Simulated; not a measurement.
# TiNbC2 (R-3m): settings compared, part 2 of 2

The steps go on from the part before.

## Step 3: Density of states, PBEsol

Input file input.yaml:

```yaml
crystal:
  lattice:
    - [1.5652178648, 0.9036789556, 5.0966946444]
    - [-1.5652178648, 0.9036789556, 5.0966946444]
    - [0.0, -1.8073579112, 5.0966946444]
  atoms:
    - { symbol: Nb, position: [0.0, 0.0, 0.0] }
    - { symbol: Ti, position: [0.5, 0.5, 0.5] }
    - { symbol: C, position: [0.2475688, 0.2475688, 0.2475688] }
    - { symbol: C, position: [0.7524312, 0.7524312, 0.7524312] }
hamiltonian:
  xc: pbesol
  pseudopotentials: { kind: paw }
kpoints:
  mp_grid: { grid: [8, 8, 8] }
scf:
  occupations: { method: fermi_dirac, width: 0.05 }
  n_extra_bands: 10
output:
  forces: true
  stress: true
  eigenvalues: true
  dos: { projected: false, de: 0.05, nscf_kmesh: { grid: [12, 12, 12] } }
  write_density: true
  write_potential: true
  elf: true
  volumetric_format: npy
```

Potentials or basis: built-in PAW.

Run with:

```sh
> dft run input.yaml --threads 2 --pin off --max-ram 5632MiB --backend cpu --events-out ev --progress --plain --runs-dir out
```

Wall time 5.5 s (2 threads of Arm Neoverse V1, shared host); peak memory 0.41 GiB.

It converged, with:

```
Free energy                          : -7465.8969 eV
Pressure                             : -9.1 GPa
Largest force                        : 0.202 eV/Å
Band gap on the k mesh               : none (metal or under the smearing width)
Density of states at the Fermi level : 1.33 states/eV per cell
```

Forces on the atoms (eV/Å):
```
Nb   0.000  0.000  0.000
Ti   0.000  0.000  0.000
C    0.000  0.000  0.202
C    0.000  0.000 -0.202
```

Stress tensor (GPa, compression positive):
```
-9.24  0.00  0.00
 0.00 -9.24  0.00
 0.00  0.00 -8.74
```

Levels at points of the mesh, in eV from the Fermi level:
```csv
k point,band 13,band 14,band 15,band 16,band 17,band 18,band 19,band 20,band 21,band 22
"(0.00, 0.00, 0.00)",-4.19,-0.48,-0.48,-0.41,0.57,0.57,0.59,0.92,0.92,2.34
"(0.00, 0.00, -0.50)",-4.40,-3.34,-3.21,-2.52,0.27,0.64,2.42,2.96,2.98,3.86
"(0.00, -0.50, -0.50)",-4.10,-3.77,-3.03,-0.84,-0.82,2.12,2.30,2.32,3.02,3.26
"(-0.50, -0.50, -0.50)",-3.30,-3.30,-2.50,-2.50,0.62,0.62,1.05,1.05,1.70,2.03
```

States per cell in windows of 1 eV (zero at the Fermi level; states under -8 eV left out):
| from (eV) | total |
| --- | --- |
| -8.0 | 0.00 |
| -7.0 | 0.40 |
| -6.0 | 1.69 |
| -5.0 | 2.76 |
| -4.0 | 4.57 |
| -3.0 | 1.88 |
| -2.0 | 0.74 |
| -1.0 | 1.05 |
| 0.0 | 1.52 |
| 1.0 | 2.66 |
| 2.0 | 4.31 |
| 3.0 | 3.68 |
| 4.0 | 1.69 |
| 5.0 | 1.58 |
| 6.0 | 1.59 |
| 7.0 | 1.77 |

Caveat: the PAW data sets come from PBE, with cores solved anew for the run's functional, which leaves a small shift of forces and pressure; the density of states is complete only up to the lowest level of the last band computed.

## Step 4: Single point, r2SCAN, 10.16 Å³/atom (volume scaled by 0.94)

Input file input.yaml:

```yaml
crystal:
  lattice:
    - [1.5332656775, 0.8852313516, 4.992651274]
    - [-1.5332656775, 0.8852313516, 4.992651274]
    - [0.0, -1.7704627033, 4.992651274]
  atoms:
    - { symbol: Nb, position: [0.0, 0.0, 0.0] }
    - { symbol: Ti, position: [0.5, 0.5, 0.5] }
    - { symbol: C, position: [0.2475688, 0.2475688, 0.2475688] }
    - { symbol: C, position: [0.7524312, 0.7524312, 0.7524312] }
hamiltonian:
  xc: r2scan
  pseudopotentials: { kind: paw }
kpoints:
  mp_grid: { grid: [10, 10, 10] }
scf:
  occupations: { method: fermi_dirac, width: 0.05 }
output:
  forces: true
  stress: true
  eigenvalues: true
```

Run with:

```sh
> dft run input.yaml --threads 2 --pin off --max-ram 5632MiB --backend cpu --events-out ev --progress --plain --runs-dir out
```

Run time: 7.8 s. Hardware: 2 threads of Arm Neoverse V1, shared host; peak memory 0.51 GiB.

It converged, with:

```yaml
Free_energy: -7574.6045 eV
Pressure: 16.5 GPa
Largest_force: 0.036 eV/Å
Band_gap_on_the_k_mesh: none (metal or under the smearing width)
```

Caveat: the PAW data sets come from PBE, with cores solved anew for the run's functional, which leaves a small shift of forces and pressure.

## Step 5: Single point, r2SCAN, 10.38 Å³/atom (volume scaled by 0.96)

Changes to input.yaml since step 4:

```diff
@@ -2,5 +2,5 @@
   lattice:
-    - [1.5332656775, 0.8852313516, 4.992651274]
-    - [-1.5332656775, 0.8852313516, 4.992651274]
-    - [0.0, -1.7704627033, 4.992651274]
+    - [1.5440636789, 0.8914655806, 5.0278119485]
+    - [-1.5440636789, 0.8914655806, 5.0278119485]
+    - [0.0, -1.7829311613, 5.0278119485]
   atoms:
```

Run with:

```sh
> dft run input.yaml --threads 2 --pin off --max-ram 5632MiB --backend cpu --events-out ev --progress --plain --runs-dir out
```

Wall time 7.9 s (2 threads of Arm Neoverse V1, shared host); peak memory 0.51 GiB.

It converged, with:

| Quantity | Value |
| --- | --- |
| Free energy | -7574.6739 eV |
| Pressure | 9.3 GPa |
| Largest force | 0.105 eV/Å |
| Band gap on the k mesh | none (metal or under the smearing width) |

Caveat: the PAW data sets come from PBE, with cores solved anew for the run's functional, which leaves a small shift of forces and pressure.

## Step 6: Single point, r2SCAN, 10.60 Å³/atom (volume scaled by 0.98)

Changes to input.yaml since step 5:

```diff
@@ -2,5 +2,5 @@
   lattice:
-    - [1.5440636789, 0.8914655806, 5.0278119485]
-    - [-1.5440636789, 0.8914655806, 5.0278119485]
-    - [0.0, -1.7829311613, 5.0278119485]
+    - [1.5547127304, 0.8976138134, 5.0624876094]
+    - [-1.5547127304, 0.8976138134, 5.0624876094]
+    - [0.0, -1.7952276268, 5.0624876094]
   atoms:
```

Potentials or basis: built-in PAW.

Run with:

```sh
> dft run input.yaml --threads 2 --pin off --max-ram 5632MiB --backend cpu --events-out ev --progress --plain --runs-dir out
```

It took 7.9 s on 2 threads of Arm Neoverse V1, shared host; peak memory 0.51 GiB.

The run converged. Its results:

```yaml
Free_energy: -7574.7066 eV
Pressure: 2.9 GPa
Largest_force: 0.168 eV/Å
Band_gap_on_the_k_mesh: none (metal or under the smearing width)
```

Caveat: the PAW data sets come from PBE, with cores solved anew for the run's functional, which leaves a small shift of forces and pressure.

## Step 7: Single point, r2SCAN, 10.81 Å³/atom

Changes to input.yaml since step 6:

```diff
@@ -2,5 +2,5 @@
   lattice:
-    - [1.5547127304, 0.8976138134, 5.0624876094]
-    - [-1.5547127304, 0.8976138134, 5.0624876094]
-    - [0.0, -1.7952276268, 5.0624876094]
+    - [1.5652178648, 0.9036789556, 5.0966946444]
+    - [-1.5652178648, 0.9036789556, 5.0966946444]
+    - [0.0, -1.8073579112, 5.0966946444]
   atoms:
```

Run with:

```sh
> dft run input.yaml --threads 2 --pin off --max-ram 5632MiB --backend cpu --events-out ev --progress --plain --runs-dir out
```

Wall time 7.9 s (2 threads of Arm Neoverse V1, shared host); peak memory 0.51 GiB.

It converged, with:

```yaml
Free_energy: -7574.7060 eV
Pressure: -3.0 GPa
Largest_force: 0.225 eV/Å
Band_gap_on_the_k_mesh: none (metal or under the smearing width)
```

Caveat: the PAW data sets come from PBE, with cores solved anew for the run's functional, which leaves a small shift of forces and pressure.

## Step 8: Single point, r2SCAN, 11.03 Å³/atom (volume scaled by 1.02)

Changes to input.yaml since step 7:

```diff
@@ -2,5 +2,5 @@
   lattice:
-    - [1.5652178648, 0.9036789556, 5.0966946444]
-    - [-1.5652178648, 0.9036789556, 5.0966946444]
-    - [0.0, -1.8073579112, 5.0966946444]
+    - [1.5755838481, 0.9096637589, 5.1304485727]
+    - [-1.5755838481, 0.9096637589, 5.1304485727]
+    - [0.0, -1.8193275177, 5.1304485727]
   atoms:
```

Run with:

```sh
> dft run input.yaml --threads 2 --pin off --max-ram 5632MiB --backend cpu --events-out ev --progress --plain --runs-dir out
```

Wall time 8.6 s (2 threads of Arm Neoverse V1, shared host); peak memory 0.51 GiB.

It converged, with:

| Quantity | Value |
| --- | --- |
| Free energy | -7574.6755 eV |
| Pressure | -8.2 GPa |
| Largest force | 0.278 eV/Å |
| Band gap on the k mesh | none (metal or under the smearing width) |

Caveat: the PAW data sets come from PBE, with cores solved anew for the run's functional, which leaves a small shift of forces and pressure.

## Step 9: Single point, r2SCAN, 11.25 Å³/atom (volume scaled by 1.04)

Changes to input.yaml since step 8:

```diff
@@ -2,5 +2,5 @@
   lattice:
-    - [1.5755838481, 0.9096637589, 5.1304485727]
-    - [-1.5755838481, 0.9096637589, 5.1304485727]
-    - [0.0, -1.8193275177, 5.1304485727]
+    - [1.5858151987, 0.9155708319, 5.1637641074]
+    - [-1.5858151987, 0.9155708319, 5.1637641074]
+    - [0.0, -1.8311416638, 5.1637641074]
   atoms:
```

Potentials or basis: built-in PAW.

Run with:

```sh
> dft run input.yaml --threads 2 --pin off --max-ram 5632MiB --backend cpu --events-out ev --progress --plain --runs-dir out
```

It took 9.3 s on 2 threads of Arm Neoverse V1, shared host; peak memory 0.52 GiB.

Results (log left out):

```yaml
Free_energy: -7574.6180 eV
Pressure: -13.0 GPa
Largest_force: 0.326 eV/Å
Band_gap_on_the_k_mesh: none (metal or under the smearing width)
```

Caveat: the PAW data sets come from PBE, with cores solved anew for the run's functional, which leaves a small shift of forces and pressure.

## Step 10: Single point, r2SCAN, 11.46 Å³/atom (volume scaled by 1.06)

Changes to input.yaml since step 9:

```diff
@@ -2,5 +2,5 @@
   lattice:
-    - [1.5858151987, 0.9155708319, 5.1637641074]
-    - [-1.5858151987, 0.9155708319, 5.1637641074]
-    - [0.0, -1.8311416638, 5.1637641074]
+    - [1.5959162048, 0.9214026505, 5.1966552114]
+    - [-1.5959162048, 0.9214026505, 5.1966552114]
+    - [0.0, -1.842805301, 5.1966552114]
   atoms:
@@ -21 +21,5 @@
   eigenvalues: true
+  write_density: true
+  write_potential: true
+  elf: true
+  volumetric_format: npy
```

Run with:

```sh
> dft run input.yaml --threads 2 --pin off --max-ram 5632MiB --backend cpu --events-out ev --progress --plain --runs-dir out
```

Wall time 12 s (2 threads of Arm Neoverse V1, shared host); peak memory 0.54 GiB.

Results (log left out):

```yaml
Free_energy: -7574.5361 eV
Pressure: -17.3 GPa
Largest_force: 0.370 eV/Å
Band_gap_on_the_k_mesh: none (metal or under the smearing width)
```

Caveat: the PAW data sets come from PBE, with cores solved anew for the run's functional, which leaves a small shift of forces and pressure.

## Step 11: Equation of state, r2SCAN

No new run: the results of the series are fitted here.

Results:

```yaml
Equilibrium_volume: 10.70 Å³/atom
Bulk_modulus_at_fixed_shape_and_positions: 289 GPa
Pressure_derivative_of_the_bulk_modulus: 4.1
```

Energy against volume, from the lowest point:
| volume (Å³/atom) | energy (meV/atom) |
| --- | --- |
| 10.165 | 25.53 |
| 10.381 | 8.16 |
| 10.597 | 0.00 |
| 10.814 | 0.14 |
| 11.030 | 7.77 |
| 11.246 | 22.15 |
| 11.462 | 42.63 |

Caveat: the cell was scaled at fixed shape and fractional positions, which overstates the stiffness of a crystal with free parameters, most of all of layers and chains; the PAW data sets were made with another functional, which shifts forces and pressure a little.

## Step 12: Overview

| task | level | k mesh | cutoff (eV) | atoms under strain | gap on the mesh (eV) | pressure (GPa) |
| --- | --- | --- | --- | --- | --- | --- |
| elastic constants | PBEsol | 8 × 8 × 8 | 420 | relaxed | none | -8.9 |
| density of states | PBEsol | 8 × 8 × 8 | 420 | - | none | -9.1 |
| equation of state | r2SCAN | 10 × 10 × 10 | 500 | - | - | - |

Alike in all rows: potentials or basis built-in PAW; no spin polarisation; cell as given; smearing fermi-dirac 0.05 eV.

Caveats: the PAW data sets come from PBE, with cores solved anew for the run's functional, which leaves a small shift of forces and pressure (some runs); the cell is more than 3 GPa from zero pressure, which shifts response properties (some runs); elastic constants of metals need much finer meshes, so these are rough (some runs); the density of states is complete only up to the lowest level of the last band computed (some runs); the cell was scaled at fixed shape and fractional positions, which overstates the stiffness of a crystal with free parameters, most of all of layers and chains (some runs); the PAW data sets were made with another functional, which shifts forces and pressure a little (some runs).

Absolute energies hang on the potentials; compare differences alone.
